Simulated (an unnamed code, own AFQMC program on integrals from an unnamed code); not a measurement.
**The palladium atom (singlet): AFQMC on the coupled-cluster ladder, def2-TZVPP**

How near does AFQMC come to the top of the ladder for the palladium atom (singlet)?

The runs use the unnamed code, Gaussian basis, and an in-house AFQMC program on its integrals; all values are calculated; def2-TZVPP, frozen cores.

The runs, in order: PBE (unrestricted); r2SCAN (unrestricted); PBE0 (unrestricted); B3LYP (unrestricted); wB97M-V (unrestricted); B2PLYP (unrestricted); CCSD(T) on RHF; CCSDT(Q) on RHF; CCSD(T) on RHF; Phaseless AFQMC, CISD trial on RHF; Phaseless AFQMC, single-determinant trial on RHF; Free-projection AFQMC, CISD trial on RHF; UHF.

## Step 1: The atom

A free atom, in its lowest state of this spin that the program finds. No spin-orbit coupling is included. Elements past krypton take def2 core potentials.

1 atom, charge 0, spin multiplicity 1.

## Step 2: PBE (unrestricted)

Input file in.yaml:

```yaml
crystal:
  periodic: [false, false, false]
  atoms:
    - {symbol: Pd, position_ang: [0.000000, 0.000000, 0.000000]}
basis:
  gaussian: {orbitals: def2-TZVPP}
magnetization: {spin_polarized: true, initial_magnetization: 0}
hamiltonian: {xc: {name: PBE}}
output: {orbitals: {seedname: orbitals}}
```

Run with:

```sh
$ dft run in.yaml --threads 1 --pin off --events-out ev --progress --plain --max-ram 1843MiB
```

Output:

```text
Functional definition: PBE
  name "PBE"
  cite "Perdew, Burke & Ernzerhof, Phys. Rev. Lett. 77, 3865 (1996) doi:10.1103/PhysRevLett.77.3865"
  parent pbe
  parameter kappa = 0.804
  parameter beta = 0.06672455060314922
  exchange = pbe_x(kappa = kappa, mu = beta*pi^2/3)
  correlation = pbe_c(beta = beta)
359 factors; their error is unknown
mean field evaluation 1: about -3473.6144 eV, gradient 4.5e1 eV
mean field evaluation 2: about -3170.0255 eV, gradient 1.8e2 eV
mean field evaluation 4: about -3465.9177 eV, gradient 5.0e1 eV
mean field evaluation 8: about -3479.8131 eV, gradient 1.1e-1 eV
mean field evaluation 16: about -3479.8113 eV, gradient 4.0e-5 eV
mean field evaluation 32: about -3479.8144 eV, gradient 4.8e-1 eV
mean field evaluation 64: about -3479.8190 eV, gradient 7.9e-4 eV
mean field evaluation 96: about -3478.8421 eV, gradient 6.6e-2 eV
mean field evaluation 128: about -3479.8190 eV, gradient 3.5e-5 eV
mean field evaluation 160: about -3478.8443 eV, gradient 6.1e-3 eV
mean field evaluation 192: about -3479.8190 eV, gradient 4.5e-3 eV
mean field evaluation 224: about -3479.8190 eV, gradient 1.7e-3 eV
mean field evaluation 256: about -3477.3668 eV, gradient 2.1e1 eV
mean field evaluation 288: about -3479.8190 eV, gradient 1.6e-3 eV
mean field evaluation 320: about -3479.8188 eV, gradient 6.7e-2 eV
mean field evaluation 352: about -3479.8190 eV, gradient 9.2e-5 eV
mean field evaluation 384: about -3478.8435 eV, gradient 2.3e-1 eV
mean field -3479.81900970 eV, -127.8809899004 hartree, gradient 6.4e-6 eV, S^2 0.146355; 16 other end points of the search recorded, 0 dependent functions left out
reference -3479.81905145 eV, -127.8809914347 hartree; 9, 9 occupied and 47, 47 virtual orbitals, 359 factors
Total energy: -3479.81905145 eV, -127.8809914347 hartree
```

Wall time 42 s (1 thread of Arm Neoverse V1, shared host).

From the report: ⟨S²⟩ of the determinant 0.146 (pure singlet: 0.00).

## Step 3: r2SCAN (unrestricted)

Edit in.yaml of step 2 so:

```diff
@@ -7,3 +7,2 @@
 magnetization: {spin_polarized: true, initial_magnetization: 0}
-hamiltonian: {xc: {name: PBE}}
-output: {orbitals: {seedname: orbitals}}
+hamiltonian: {xc: {name: r2SCAN}}
```

The command is unchanged.

Output, cut to the lines that bear on the results:

```text
Functional definition: r2SCAN
  name "r2SCAN"
  cite "Furness, Kaplan, Ning, Perdew & Sun, J. Phys. Chem. Lett. 11, 8208 (2020) doi:10.1021/acs.jpclett.0c02405"
  cite "Furness, Kaplan, Ning, Perdew & Sun, J. Phys. Chem. Lett. 11, 9248 (2020) doi:10.1021/acs.jpclett.0c03077"
  parent r2scan
[...]
359 factors; their error is unknown
[...]
mean field -3480.22569304 eV, -127.8959352376 hartree, gradient 9.4e-6 eV, S^2 0.239871; 17 other end points of the search recorded, 0 dependent functions left out
reference -3480.22571343 eV, -127.8959359870 hartree; 9, 9 occupied and 47, 47 virtual orbitals, 359 factors
Total energy: -3480.22571343 eV, -127.8959359870 hartree
```

It took 44 s on 1 thread of Arm Neoverse V1, shared host.

From the report: ⟨S²⟩ of the determinant 0.240 (pure singlet: 0.00).

## Step 4: PBE0 (unrestricted)

Edit in.yaml of step 3 so:

```diff
@@ -7,2 +7,3 @@
 magnetization: {spin_polarized: true, initial_magnetization: 0}
-hamiltonian: {xc: {name: r2SCAN}}
+hamiltonian: {xc: {name: PBE0}}
+output: {orbitals: {seedname: orbitals}}
```

The command is unchanged.

Output:

```text
Functional definition: PBE0
  name "PBE0"
  cite "Adamo & Barone, J. Chem. Phys. 110, 6158 (1999) doi:10.1063/1.478522"
  cite "Perdew, Burke & Ernzerhof, Phys. Rev. Lett. 77, 3865 (1996) doi:10.1103/PhysRevLett.77.3865"
  parent pbe
  parameter a = 0.25
  parameter kappa = 0.804
  parameter beta = 0.06672455060314922
  exchange = (1 - a)*pbe_x(kappa = kappa, mu = beta*pi^2/3) + a*exact_x
  correlation = pbe_c(beta = beta)
394 factors; their error is unknown
mean field evaluation 1: about -3473.2888 eV, gradient 4.4e1 eV
mean field evaluation 2: about -3169.3979 eV, gradient 1.8e2 eV
mean field evaluation 4: about -3478.9153 eV, gradient 8.4e0 eV
mean field evaluation 8: about -3479.1734 eV, gradient 1.5e-2 eV
mean field evaluation 16: about -3479.1734 eV, gradient 5.9e-6 eV
mean field evaluation 32: about -3479.1734 eV, gradient 4.1e-6 eV
mean field -3479.17343798 eV, -127.8572655772 hartree, gradient 4.1e-6 eV, S^2 0.000000; 4 other end points of the search recorded, 0 dependent functions left out
reference -3479.17344905 eV, -127.8572659841 hartree; 9, 9 occupied and 47, 47 virtual orbitals, 394 factors
Total energy: -3479.17344905 eV, -127.8572659841 hartree
```

Wall time 2.9 s (1 thread of Arm Neoverse V1, shared host).

From the report: ⟨S²⟩ of the determinant 0.000 (pure singlet: 0.00).

## Step 5: B3LYP (unrestricted)

Edit in.yaml of step 4 so:

```diff
@@ -7,3 +7,2 @@
 magnetization: {spin_polarized: true, initial_magnetization: 0}
-hamiltonian: {xc: {name: PBE0}}
-output: {orbitals: {seedname: orbitals}}
+hamiltonian: {xc: {name: B3LYP}}
```

Same command.

Output, cut to the lines that bear on the results:

```text
Functional definition: B3LYP
  name "B3LYP"
  cite "Stephens, Devlin, Chabalowski & Frisch, J. Phys. Chem. 98, 11623 (1994) doi:10.1021/j100096a001"
  cite "Becke, Phys. Rev. A 38, 3098 (1988) doi:10.1103/PhysRevA.38.3098"
  cite "Lee, Yang & Parr, Phys. Rev. B 37, 785 (1988) doi:10.1103/PhysRevB.37.785"
  cite "Vosko, Wilk & Nusair, Can. J. Phys. 58, 1200 (1980) doi:10.1139/p80-159"
[...]
372 factors; their error is unknown
[...]
mean field -3480.77218059 eV, -127.9160182846 hartree, gradient 3.4e-6 eV, S^2 0.000000; 4 other end points of the search recorded, 0 dependent functions left out
reference -3480.77230164 eV, -127.9160227332 hartree; 9, 9 occupied and 47, 47 virtual orbitals, 372 factors
Total energy: -3480.77230164 eV, -127.9160227332 hartree
```

Wall time 3.4 s (1 thread of Arm Neoverse V1, shared host).

From the report: ⟨S²⟩ of the determinant 0.000 (pure singlet: 0.00).

## Step 6: wB97M-V (unrestricted)

Edit in.yaml of step 5 so:

```diff
@@ -7,2 +7,3 @@
 magnetization: {spin_polarized: true, initial_magnetization: 0}
-hamiltonian: {xc: {name: B3LYP}}
+hamiltonian: {xc: {name: wB97M-V}}
+output: {orbitals: {seedname: orbitals}}
```

Same command.

Output, cut to the lines that bear on the results:

```text
Functional definition: wB97M-V
  name "wB97M-V"
  cite "Mardirossian & Head-Gordon, J. Chem. Phys. 144, 214110 (2016) doi:10.1063/1.4952647"
  cite "Becke, J. Chem. Phys. 107, 8554 (1997) doi:10.1063/1.475007"
  cite "Vydrov & Van Voorhis, J. Chem. Phys. 133, 244103 (2010) doi:10.1063/1.3521275"
  # Of w^i u^j: cxij and so on, Table III.
[...]
  gx(w, u) = 1 - cx + cx01*u + cx10*w
  gss(w, u) = css00 + css04*u^4 + css10*w + css20*w^2 + css43*w^4*u^3
  gos(w, u) = cos00 + cos10*w + (cos20 + cos21*u)*w^2 + (cos60 + cos61*u)*w^6
[...]
      + integral(e_c_pw_mod_opposite_spin*gos(b97_w_opposite, b97_u_opposite)) + vv10(b, c)
372 factors; their error is unknown
69 factors; integrals over basis functions are off by at most 3.8e-5 eV
[...]
mean field -3477.52991869 eV, -127.7968673575 hartree, gradient 1.1e-5 eV, S^2 0.000000; 4 other end points of the search recorded, 0 dependent functions left out
reference -3477.52993845 eV, -127.7968680836 hartree; 9, 9 occupied and 47, 47 virtual orbitals, 372 factors
Total energy: -3477.52993845 eV, -127.7968680836 hartree
```

It took 13 s on 1 thread of Arm Neoverse V1, shared host.

From the report: ⟨S²⟩ of the determinant 0.000 (pure singlet: 0.00).

## Step 7: B2PLYP (unrestricted)

Edit in.yaml of step 6 so:

```diff
@@ -7,3 +7,3 @@
 magnetization: {spin_polarized: true, initial_magnetization: 0}
-hamiltonian: {xc: {name: wB97M-V}}
-output: {orbitals: {seedname: orbitals}}
+hamiltonian: {xc: {name: B2PLYP}}
+correlation: {electrons: outside_noble_gas}
```

The command is unchanged.

Output, cut to the lines that bear on the results:

```text
Functional definition: B2PLYP
  name "B2PLYP"
  cite "Grimme, J. Chem. Phys. 124, 034108 (2006) doi:10.1063/1.2148954"
  cite "Becke, Phys. Rev. A 38, 3098 (1988) doi:10.1103/PhysRevA.38.3098"
  cite "Lee, Yang & Parr, Phys. Rev. B 37, 785 (1988) doi:10.1103/PhysRevB.37.785"
[...]
404 factors; integrals over basis functions are off by at most 1.9e-4 eV
[...]
mean field -3471.63808306 eV, -127.5803463917 hartree, gradient 3.1e-6 eV, S^2 0.000000; 6 other end points of the search recorded, 0 dependent functions left out
4 core orbitals not correlated: weight in the atoms' cores, before any rotation towards them, 1.000 or more for the frozen orbitals, at most 0.000 for the correlated occupied ones
reference -3471.63816152 eV, -127.5803492750 hartree; 5, 5 occupied and 47, 47 virtual orbitals, 404 factors
second order -11.42980326 eV of doubles, -0.00000000 eV of singles
Total energy: -3474.72420840 eV, -127.6937594060 hartree
```

It took 7 s on 1 thread of Arm Neoverse V1, shared host.

From the report: ⟨S²⟩ of the determinant 0.000 (pure singlet: 0.00).

## Step 8: CCSD(T) on RHF

Input file in.yaml:

```yaml
crystal:
  periodic: [false, false, false]
  atoms:
    - {symbol: Pd, position_ang: [0.000000, 0.000000, 0.000000]}
basis:
  gaussian: {orbitals: def2-TZVPP}
magnetization: {spin_polarized: false}
correlation: {method: ccsd_t, electrons: outside_noble_gas, hamiltonian_folder: ham}
```

Launched as before.

Output, cut to the lines that bear on the results:

```text
Functional definition: HF
  name "HF"
  cite "Fock, Z. Phys. 61, 126 (1930) doi:10.1007/BF01340294"
  parent pbe
[...]
404 factors; integrals over basis functions are off by at most 1.9e-4 eV
[...]
mean field -3456.66767850 eV, -127.0301941714 hartree, gradient 2.3e-6 eV, S^2 0.000000; 0 other end points of the search recorded, 0 dependent functions left out
4 core orbitals not correlated: weight in the atoms' cores, before any rotation towards them, 1.000 or more for the frozen orbitals, at most 0.000 for the correlated occupied ones
reference -3456.66767850 eV, -127.0301941714 hartree; 5, 5 occupied and 47, 47 virtual orbitals, 404 factors
second order -9.76527542 eV of doubles, -0.00000000 eV of singles
cycle   1  -8.78786145 eV  change    9.8e-1 eV  update   5.3e-2
[...]
cycle   8  -8.94804124 eV  change    9.5e-6 eV  update   2.8e-6
perturbative correction -0.37717272 eV, -0.0138608418 hartree
Total energy: -3465.99289246 eV, -127.3728894635 hartree
```

Wall time 0.76 s (1 thread of Arm Neoverse V1, shared host).

From the report: correlation -9.3252 eV; T1 0.004; largest double amplitude 0.02.

This run also writes the integrals to the folder ham.

## Step 9: CCSDT(Q) on RHF

Edit in.yaml of step 8 so:

```diff
@@ -7,2 +7,2 @@
 magnetization: {spin_polarized: false}
-correlation: {method: ccsd_t, electrons: outside_noble_gas, hamiltonian_folder: ham}
+correlation: {method: ccsdt_q, electrons: outside_noble_gas}
```

Same command.

Output, cut to the lines that bear on the results:

```text
Functional definition: HF
  name "HF"
  cite "Fock, Z. Phys. 61, 126 (1930) doi:10.1007/BF01340294"
  parent pbe
[...]
600 factors; integrals over basis functions are off by at most 3.0e-8 eV
[...]
mean field -3456.66767870 eV, -127.0301941786 hartree, gradient 2.3e-6 eV, S^2 0.000000; 0 other end points of the search recorded, 0 dependent functions left out
4 core orbitals not correlated: weight in the atoms' cores, before any rotation towards them, 1.000 or more for the frozen orbitals, at most 0.000 for the correlated occupied ones
reference -3456.66767870 eV, -127.0301941786 hartree; 5, 5 occupied and 47, 47 virtual orbitals, 600 factors
second order -9.76529228 eV of doubles, -0.00000000 eV of singles
cycle   1  -8.78786921 eV  change    9.8e-1 eV  update   7.4e-2
[...]
cycle  15  -9.30161355 eV  change    3.5e-7 eV  update   2.4e-7
perturbative correction -0.00575646 eV, -0.0002115459 hartree
Total energy: -3465.97504871 eV, -127.3722337178 hartree
```

It took 12 s on 1 thread of Arm Neoverse V1, shared host; peak memory 0.25 GiB.

From the report: correlation -9.3074 eV; T1 0.003; largest double amplitude 0.03.

(Part 1 of 2 ends here.)
